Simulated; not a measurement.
# Ti2O3: B on a O site

What does B on a O site do to the electrons of Ti2O3 (R-3c host)? The defect is relaxed in a supercell and its densities are compared with the perfect crystal's.

Method: DFT PBE, scalar-relativistic, plane waves, PAW.

### Step 1. The starting structure

It takes space group R-3c (No. 167, trigonal). The conventional cell has a = 5.107 Å, b = 5.107 Å, c = 13.777 Å, α = 90.00°, β = 90.00°, γ = 120.00°. Ti (site symmetry 3) has 6 O at 2.01 to 2.07 Å in its first shell of neighbours. O (site symmetry 2) has 4 Ti at 2.01 to 2.07 Å in its first shell of neighbours.

Coordinates:

```
CELL_PARAMETERS angstrom
-5.10683 -2.94843 4.59234
5.10683 -2.94843 4.59234
0.00000 5.89686 4.59234
ATOMIC_POSITIONS crystal
Ti 0.34454 0.34454 0.34454
Ti 0.84454 0.84454 0.34454
Ti 0.84454 0.34454 0.84454
Ti 0.34454 0.84454 0.84454
Ti 0.15546 0.15546 0.15546
Ti 0.65546 0.65546 0.15546
Ti 0.65546 0.15546 0.65546
Ti 0.15546 0.65546 0.65546
Ti 0.65546 0.15546 0.15546
Ti 0.15546 0.65546 0.15546
Ti 0.15546 0.15546 0.65546
Ti 0.65546 0.65546 0.65546
Ti 0.84454 0.34454 0.34454
Ti 0.34454 0.84454 0.34454
Ti 0.34454 0.34454 0.84454
Ti 0.84454 0.84454 0.84454
O 0.09280 0.40720 0.25000
O 0.59280 0.90720 0.25000
O 0.59280 0.40720 0.75000
O 0.09280 0.90720 0.75000
O 0.25000 0.09280 0.40720
O 0.75000 0.59280 0.40720
O 0.75000 0.09280 0.90720
O 0.25000 0.59280 0.90720
O 0.40720 0.25000 0.09280
O 0.90720 0.75000 0.09280
O 0.90720 0.25000 0.59280
O 0.40720 0.75000 0.59280
O 0.90720 0.09280 0.25000
O 0.40720 0.59280 0.25000
O 0.40720 0.09280 0.75000
O 0.90720 0.59280 0.75000
O 0.75000 0.40720 0.09280
O 0.25000 0.90720 0.09280
O 0.25000 0.40720 0.59280
O 0.75000 0.90720 0.59280
O 0.59280 0.25000 0.40720
O 0.09280 0.75000 0.40720
O 0.09280 0.25000 0.90720
O 0.59280 0.75000 0.90720
```

The runs take a perfect supercell of 40 atoms; the defect goes to fractional position (0.093, 0.407, 0.250).

### Step 2. The perfect supercell

The input, input.yaml:

```yaml
crystal:
  lattice:
    - [-5.106831, -2.94843, 4.592336]
    - [5.106831, -2.94843, 4.592336]
    - [0.0, 5.89686, 4.592336]
  atoms:
    - { symbol: Ti, position: [0.344537, 0.344537, 0.344537] }
    - { symbol: Ti, position: [0.844537, 0.844537, 0.344537] }
    - { symbol: Ti, position: [0.844537, 0.344537, 0.844537] }
    - { symbol: Ti, position: [0.344537, 0.844537, 0.844537] }
    - { symbol: Ti, position: [0.155463, 0.155463, 0.155463] }
    - { symbol: Ti, position: [0.655463, 0.655463, 0.155463] }
    - { symbol: Ti, position: [0.655463, 0.155463, 0.655463] }
    - { symbol: Ti, position: [0.155463, 0.655463, 0.655463] }
    - { symbol: Ti, position: [0.655463, 0.155463, 0.155463] }
    - { symbol: Ti, position: [0.155463, 0.655463, 0.155463] }
    - { symbol: Ti, position: [0.155463, 0.155463, 0.655463] }
    - { symbol: Ti, position: [0.655463, 0.655463, 0.655463] }
    - { symbol: Ti, position: [0.844537, 0.344537, 0.344537] }
    - { symbol: Ti, position: [0.344537, 0.844537, 0.344537] }
    - { symbol: Ti, position: [0.344537, 0.344537, 0.844537] }
    - { symbol: Ti, position: [0.844537, 0.844537, 0.844537] }
    - { symbol: O, position: [0.092803, 0.407197, 0.25] }
    - { symbol: O, position: [0.592803, 0.907197, 0.25] }
    - { symbol: O, position: [0.592803, 0.407197, 0.75] }
    - { symbol: O, position: [0.092803, 0.907197, 0.75] }
    - { symbol: O, position: [0.25, 0.092803, 0.407197] }
    - { symbol: O, position: [0.75, 0.592803, 0.407197] }
    - { symbol: O, position: [0.75, 0.092803, 0.907197] }
    - { symbol: O, position: [0.25, 0.592803, 0.907197] }
    - { symbol: O, position: [0.407197, 0.25, 0.092803] }
    - { symbol: O, position: [0.907197, 0.75, 0.092803] }
    - { symbol: O, position: [0.907197, 0.25, 0.592803] }
    - { symbol: O, position: [0.407197, 0.75, 0.592803] }
    - { symbol: O, position: [0.907197, 0.092803, 0.25] }
    - { symbol: O, position: [0.407197, 0.592803, 0.25] }
    - { symbol: O, position: [0.407197, 0.092803, 0.75] }
    - { symbol: O, position: [0.907197, 0.592803, 0.75] }
    - { symbol: O, position: [0.75, 0.407197, 0.092803] }
    - { symbol: O, position: [0.25, 0.907197, 0.092803] }
    - { symbol: O, position: [0.25, 0.407197, 0.592803] }
    - { symbol: O, position: [0.75, 0.907197, 0.592803] }
    - { symbol: O, position: [0.592803, 0.25, 0.407197] }
    - { symbol: O, position: [0.092803, 0.75, 0.407197] }
    - { symbol: O, position: [0.092803, 0.25, 0.907197] }
    - { symbol: O, position: [0.592803, 0.75, 0.907197] }
basis:
  ecutwfc: 420
  fft_grid_basis: typed
kpoints:
  mp_grid: { grid: [3, 3, 3] }
hamiltonian:
  xc: pbe
  pseudopotentials: { kind: paw }
scf:
  occupations: { method: gaussian, width: 0.05 }
output:
  forces: true
  stress: false
  eigenvalues: true
  bader: false
  write_density: true
  volumetric_format: npy
```

Launch:

```sh
$ dft run input.yaml --threads 4 --pin off --max-ram 10240MiB --backend cpu --events-out ev --progress --plain --runs-dir out
```

Log (excerpt; [...] marks lines left out):

```text
Warning: RAYON_NUM_THREADS=4 ignored (pool sized by the plan → 4); use --threads N
[...]
Pseudopotentials: kind: paw
Pseudopotential: Ti, paw, valence charge 12, recommended cutoff 420 eV (normal), Ti.paw
Pseudopotential: O, paw, valence charge 6, recommended cutoff 420 eV (normal), O.paw
Functional definition: PBE
[...]
Crystal: 40 atoms, lattice volume = 414.885 Å³
Basis set: ecut = 420 eV, 8121 PW (Γ), exchange–correlation on 100×100×100 points (8 copies of the dense FFT grid, shifted against one another)
Bands: 208, of which v1, the nominal top of the filled ones, is band 168 counted from 1 (167 counted from 0)
Symmetry: 48 space group operations
Space group: R-3c (ITA 167), of the structure as read, at distance tolerance 7.5e-5 Å
[...]
SCF converged after 7 iterations
Free energy (F): -53669.278031 eV
[...]
E sigma→0 (E₀):  -53669.270414 eV
Entropy (-TS):   -0.015233 eV (-0.381 meV/atom)
Fermi energy:    13.563518 eV
[...]
--- Forces (eV/Å), atoms counted from 1 ---
  atom   1  Ti     0.00000000    -0.00000000     0.13318688
  atom   2  Ti     0.00000000    -0.00000000     0.13318688
  atom   3  Ti     0.00000000    -0.00000000     0.13318688
  atom   4  Ti     0.00000000    -0.00000000     0.13318688
  atom   5  Ti    -0.00000000     0.00000000    -0.13318688
  atom   6  Ti    -0.00000000     0.00000000    -0.13318688
  atom   7  Ti    -0.00000000     0.00000000    -0.13318688
  atom   8  Ti    -0.00000000     0.00000000    -0.13318688
[...]
--- Band table (eV; the first three rows and the last of 6) ---
[...]
```

Run time: 12 s. Hardware: 4 threads of Arm Neoverse V1, shared host; peak memory 2 GiB.

### Step 3. Relaxing the defect cell

Atoms within 3.2 Å of the site are nudged at random by about 0.03 Å, and the nearest get small starting moments, so that symmetry and spin can break.

The input, input.yaml:

```yaml
crystal:
  lattice:
    - [-5.106831, -2.94843, 4.592336]
    - [5.106831, -2.94843, 4.592336]
    - [0.0, 5.89686, 4.592336]
  atoms:
    - { symbol: Ti, position: [0.344729671, 0.3426619773, 0.346509996], spin: 0.5 }
    - { symbol: Ti, position: [0.844537, 0.844537, 0.344537] }
    - { symbol: Ti, position: [0.844537, 0.344537, 0.844537] }
    - { symbol: Ti, position: [0.344537, 0.844537, 0.844537] }
    - { symbol: Ti, position: [0.1613806265, 0.162723601, 0.1568692675], spin: 0.5 }
    - { symbol: Ti, position: [0.655463, 0.655463, 0.155463] }
    - { symbol: Ti, position: [0.655463, 0.155463, 0.655463] }
    - { symbol: Ti, position: [0.155463, 0.655463, 0.655463] }
    - { symbol: Ti, position: [0.655463, 0.155463, 0.155463] }
    - { symbol: Ti, position: [0.1516955596, 0.6608071776, 0.1585200922], spin: 0.5 }
    - { symbol: Ti, position: [0.155463, 0.155463, 0.655463] }
    - { symbol: Ti, position: [0.655463, 0.655463, 0.655463] }
    - { symbol: Ti, position: [0.8404835463, 0.3399157103, 0.3477324456], spin: 0.5 }
    - { symbol: Ti, position: [0.344537, 0.844537, 0.344537] }
    - { symbol: Ti, position: [0.344537, 0.344537, 0.844537] }
    - { symbol: Ti, position: [0.844537, 0.844537, 0.844537] }
    - { symbol: B, position: [0.0916709873, 0.403485584, 0.2483120683], spin: 0.5 }
    - { symbol: O, position: [0.592803, 0.907197, 0.25] }
    - { symbol: O, position: [0.592803, 0.407197, 0.75] }
    - { symbol: O, position: [0.092803, 0.907197, 0.75] }
    - { symbol: O, position: [0.2478272162, 0.0943564616, 0.4048699687] }
    - { symbol: O, position: [0.7561277197, 0.5950742015, 0.4114436993] }
    - { symbol: O, position: [0.75, 0.092803, 0.907197] }
    - { symbol: O, position: [0.2515293268, 0.5952729227, 0.9069260226] }
    - { symbol: O, position: [0.4088429548, 0.2509535851, 0.0949469105] }
    - { symbol: O, position: [0.9002150006, 0.7504648025, 0.0902685238] }
    - { symbol: O, position: [0.8942646862, 0.2543572236, 0.5904319313] }
    - { symbol: O, position: [0.407197, 0.75, 0.592803] }
    - { symbol: O, position: [0.910599605, 0.0949020325, 0.2521395006] }
    - { symbol: O, position: [0.4136612244, 0.5883896828, 0.250610829] }
    - { symbol: O, position: [0.407197, 0.092803, 0.75] }
    - { symbol: O, position: [0.907197, 0.592803, 0.75] }
    - { symbol: O, position: [0.7452747889, 0.4081986816, 0.0908282244] }
    - { symbol: O, position: [0.25, 0.907197, 0.092803] }
    - { symbol: O, position: [0.2460542752, 0.4081294186, 0.5928350119] }
    - { symbol: O, position: [0.75, 0.907197, 0.592803] }
    - { symbol: O, position: [0.592803, 0.25, 0.407197] }
    - { symbol: O, position: [0.096305748, 0.7400429149, 0.4104998797] }
    - { symbol: O, position: [0.0868260591, 0.2487909329, 0.9042866447] }
    - { symbol: O, position: [0.592803, 0.75, 0.907197] }
magnetization:
  spin_polarized: true
basis:
  ecutwfc: 420
  fft_grid_basis: typed
kpoints:
  mp_grid: { grid: [3, 3, 3] }
hamiltonian:
  xc: pbe
  pseudopotentials: { kind: paw }
scf:
  occupations: { method: gaussian, width: 0.05 }
output:
  forces: true
  stress: false
  eigenvalues: false
  bader: false
  write_density: false
  volumetric_format: npy
  populations: true
relax:
  adjacent_minimum: "off"
  max_steps: 30
  f_tol: 0.05
```

Launch:

```sh
$ dft run input.yaml --threads 4 --pin off --max-ram 10240MiB --backend cpu --events-out ev --progress --plain --runs-dir out
```

Log:

```text
settings of this run that can trade accuracy for cost: output.eigenvalues: false. Do not mix this run's numbers with those of runs without the same settings; the input reference describes each key
Warning: RAYON_NUM_THREADS=4 ignored (pool sized by the plan → 4); use --threads N
Engine: dft, aarch64-unknown-linux-gnu
Pseudopotentials: kind: paw
Pseudopotential: Ti, paw, valence charge 12, recommended cutoff 420 eV (normal), Ti.paw
Pseudopotential: B, paw, valence charge 3, recommended cutoff 420 eV (normal), B.paw
Pseudopotential: O, paw, valence charge 6, recommended cutoff 420 eV (normal), O.paw
Functional definition: PBE
  parameter kappa = 0.804
  parameter beta = 0.06672455060314922
  exchange = pbe_x(kappa = kappa, mu = beta*pi^2/3)
  correlation = pbe_c(beta = beta)
Crystal: 40 atoms, lattice volume = 414.885 Å³
Basis set: ecut = 420 eV, 8121 PW (Γ), exchange–correlation on 100×100×100 points (8 copies of the dense FFT grid, shifted against one another)
Bands: 208, of which v1, the nominal top of the filled ones, is band 167 counted from 1 (166 counted from 0)
Symmetry: 1 space group operations
Space group: P1 (ITA 1), of the structure as read, at distance tolerance 7.5e-5 Å
Magnetic group: BNS 1.1 (UNI 1), of the structure as read, at distance tolerance 7.5e-5 Å
k-points: 14 of 27 (time reversal used)
Non-local potential: Ti, projectors of the file, l = 0: 3, l = 1: 2, l = 2: 3, l = 3: 1
Non-local potential: B, projectors of the file, l = 0: 2, l = 1: 2, l = 2: 1
Non-local potential: O, projectors of the file, l = 0: 2, l = 1: 2, l = 2: 1
PAW form: soft (Blöchl's): semilocal exchange-correlation on the pseudo side does not see the compensation charge
PAW one-centre angular grid: Ti, 590 points (default); XC on 64 Gauss nodes
PAW one-centre angular grid: B, 110 points (default); XC on 64 Gauss nodes
PAW one-centre angular grid: O, 110 points (default); XC on 64 Gauss nodes
Initial density: superposition of atomic densities (chi_scale 0.1, normalization cell, long waves kept (reshape's long-wave potential 0.31 eV rms))
Starting moments: Σ|m| = 2.5 μB on 5 of 40 sites
Initial wavefunctions: pseudopotential atomic-orbital guess
Functional: x = pbe(κ = 0.804, μ = 0.2195149727645171), c = pbe(β = 0.06672455060314922)
SCF iter   1: F=—  HF=-53248.530701 eV  |F-HF|=—  |Δ(HF+E_count)|=         —  Δρ=3.97e-2 (↑3.28e-2 ↓3.97e-2)  dr2=5.08e1  dr2_m=1.61e-1  M=0.762 μB ∫|m|=1.334 μB  β_m=0.30  ethr=3.10e-3  ⟨swp⟩=4.0  Hψ=20734  notcnv=0  defer=62
Mixer restart at iter 1: flushing history
preconditioner: auto → Kerker (q_TF=auto, 2.630 Å⁻¹)  [metal: Δε(μ)=0.003 eV  Ē_g=9.474 eV  σ=0.050 eV  W_gap=0.03  n_scr=134 (ndim 8)  ℏωp=26.1 eV  f_vac=0.000  D(μ)=12.82/eV (n_scr^D=86)]
spin=Collinear: Kerker preconditioning applied to the charge; magnetization (m = ρ↑ − ρ↓) channel mixes plain (no charge-response kernel on spin).
SCF iter   2: F=—  HF=-53253.205225 eV  |F-HF|=—  |Δ(HF+E_count)|=    4.67e0  Δρ=3.03e-2 (↑2.45e-2 ↓3.03e-2)  dr2=3.87e1  dr2_m=1.04e-1  M=0.630 μB ∫|m|=1.230 μB  β_m=0.65  ethr=3.10e-3  ⟨swp⟩=2.0  Hψ=9194  notcnv=0  defer=914
SCF iter   3: F=—  HF=-53255.288388 eV  |F-HF|=—  |Δ(HF+E_count)|=    2.08e0  Δρ=3.09e-2 (↑2.98e-2 ↓3.09e-2)  dr2=3.55e1  dr2_m=2.60e-2  M=0.198 μB ∫|m|=0.795 μB  β_m=0.56  ethr=3.10e-3  ⟨swp⟩=3.6  Hψ=9942  notcnv=0  defer=914
SCF iter   4: F=—  HF=-53249.024547 eV  |F-HF|=—  |Δ(HF+E_count)|=    6.26e0  Δρ=1.86e-2 (↑1.85e-2 ↓1.86e-2)  dr2=8.97e0  dr2_m=6.20e-3  M=0.083 μB ∫|m|=0.447 μB  β_m=0.51  ethr=3.10e-3  ⟨swp⟩=2.0  Hψ=11394  notcnv=0  defer=870
SCF iter   5: F=—  HF=-53251.455330 eV  |F-HF|=—  |Δ(HF+E_count)|=    2.43e0  Δρ=7.63e-3 (↑7.63e-3 ↓7.30e-3)  dr2=1.19e0  dr2_m=4.24e-3  M=0.146 μB ∫|m|=0.386 μB  β_m=0.60  ethr=2.69e-3  ⟨swp⟩=2.0  Hψ=6948  notcnv=0  defer=912
SCF iter   6: F=—  HF=-53252.880323 eV  |F-HF|=—  |Δ(HF+E_count)|=    1.42e0  Δρ=7.04e-3 (↑7.04e-3 ↓6.82e-3)  dr2=1.62e0  dr2_m=2.13e-3  M=0.150 μB ∫|m|=0.311 μB  β_m=0.54  ethr=3.58e-4  ⟨swp⟩=2.5  Hψ=9475  notcnv=0  defer=912
[... 99 lines left out ...]
    - { symbol: Ti, position: [0.15411035618126429, 0.6562354259966203, 0.6486468450968392] }
    - { symbol: Ti, position: [0.6502434750797851, 0.1473366852557575, 0.15198744345555978] }
    - { symbol: Ti, position: [0.15186923948590567, 0.6544666245545299, 0.15249257633292285] }
    - { symbol: Ti, position: [0.15014172153666738, 0.16127688368289794, 0.6458018403383429] }
    - { symbol: Ti, position: [0.6532814015719837, 0.6492548840231381, 0.6558772287154943] }
    - { symbol: Ti, position: [0.8452560170019809, 0.34773096815391175, 0.3481127556916157] }
    - { symbol: Ti, position: [0.3525221002998367, 0.8492223773070382, 0.3482466225570062] }
    - { symbol: Ti, position: [0.33817075381387607, 0.34977351323011074, 0.8546722781458983] }
    - { symbol: Ti, position: [0.8502874909331815, 0.8463708364474473, 0.8444273950335289] }
    - { symbol: B, position: [0.09370836460329476, 0.4058768147536166, 0.2501082741803372] }
    - { symbol: O, position: [0.5975801598310608, 0.9021176156741139, 0.2501416464781599] }
    - { symbol: O, position: [0.5906866185112378, 0.4035159217783796, 0.7530988220712654] }
    - { symbol: O, position: [0.09620258967743761, 0.9089038626049706, 0.7472632017325085] }
    - { symbol: O, position: [0.25919327858931984, 0.08782390476598895, 0.4053416678856593] }
    - { symbol: O, position: [0.7419981637014912, 0.5946412995205779, 0.4076808856645002] }
    - { symbol: O, position: [0.7489161543357059, 0.09167644603563896, 0.9069092994617807] }
    - { symbol: O, position: [0.2514371436756795, 0.600077720451175, 0.9011870213802767] }
    - { symbol: O, position: [0.41183369832097116, 0.24050836750921203, 0.09500994976200478] }
    - { symbol: O, position: [0.9049652887666799, 0.757516413549292, 0.09273566453383725] }
    - { symbol: O, position: [0.8995696816172677, 0.24838179769049085, 0.599222985111856] }
    - { symbol: O, position: [0.40800339036794037, 0.7506327607438519, 0.5935867862430487] }
    - { symbol: O, position: [0.9019751706441985, 0.09208717464640265, 0.2531567191903522] }
    - { symbol: O, position: [0.40767812538411385, 0.59770244300105, 0.24729903311290544] }
    - { symbol: O, position: [0.4028037526131596, 0.09687957643383693, 0.7501641035257566] }
    - { symbol: O, position: [0.9062268646797129, 0.5934115932451892, 0.7502071850168477] }
    - { symbol: O, position: [0.7368649908270704, 0.40196715309217634, 0.09693422492869896] }
    - { symbol: O, position: [0.2636136892906785, 0.907262795214075, 0.09167881426736413] }
    - { symbol: O, position: [0.25715618576192323, 0.4080547973560945, 0.5988907192181683] }
    - { symbol: O, position: [0.7486072040694116, 0.9047305250437805, 0.5951978549089266] }
    - { symbol: O, position: [0.5923407600098142, 0.23611562823680138, 0.40867838221345726] }
    - { symbol: O, position: [0.09776206702929674, 0.7627598894394061, 0.4034012389121253] }
    - { symbol: O, position: [0.0916293018731027, 0.24244447057890364, 0.9016890762382029] }
    - { symbol: O, position: [0.5949924651666205, 0.7508981047171723, 0.9052659248718407] }
--- Löwdin populations: 40 sites ---
  site symbol       q [e]    m [muB]
     0     Ti     10.9274    -0.0000
     1     Ti     10.8628    -0.0000
     2     Ti     10.8666     0.0000
     3     Ti     10.8468     0.0000
     4     Ti     10.9273     0.0000
     5     Ti     10.8625     0.0000
     6     Ti     10.8468    -0.0000
     7     Ti     10.8669    -0.0000
     8     Ti     10.8413     0.0000
     9     Ti     10.9615     0.0000
    10     Ti     10.8490    -0.0000
    11     Ti     10.8738     0.0000
    12     Ti     10.9611     0.0000
    13     Ti     10.8418     0.0000
    14     Ti     10.8485     0.0000
    15     Ti     10.8738    -0.0000
    16      B      3.9018     0.0000
    17      O      6.6817    -0.0000
    18      O      6.7012    -0.0000
    19      O      6.7010     0.0000
    20      O      6.6842     0.0000
    21      O      6.6915     0.0000
    22      O      6.6970    -0.0000
    23      O      6.6872    -0.0000
    24      O      6.6839    -0.0000
    25      O      6.6915    -0.0000
    26      O      6.6875     0.0000
    27      O      6.6971    -0.0000
    28      O      6.6838    -0.0000
    29      O      6.6836    -0.0000
    30      O      6.7033    -0.0000
    31      O      6.7008    -0.0000
    32      O      6.6826    -0.0000
    33      O      6.7136     0.0000
    34      O      6.6826     0.0000
    35      O      6.7004     0.0000
    36      O      6.7137     0.0000
    37      O      6.6823     0.0000
    38      O      6.6828    -0.0000
    39      O      6.7005    -0.0000
  spilling = 0.003324 (of n_electrons = 333.000000)
settings of this run that can trade accuracy for cost: output.eigenvalues: false. Do not mix this run's numbers with those of runs without the same settings; the input reference describes each key
```

Run time: 18 min. Hardware: 4 threads of Arm Neoverse V1, shared host; peak memory 3 GiB.

```csv
step,energy from step 1 (eV),largest force component (eV/Å)
1,0.000,1.780
2,-0.657,0.855
3,-0.934,0.224
4,-0.968,0.090
5,-0.971,0.032
```

[end of part 1 of 3]
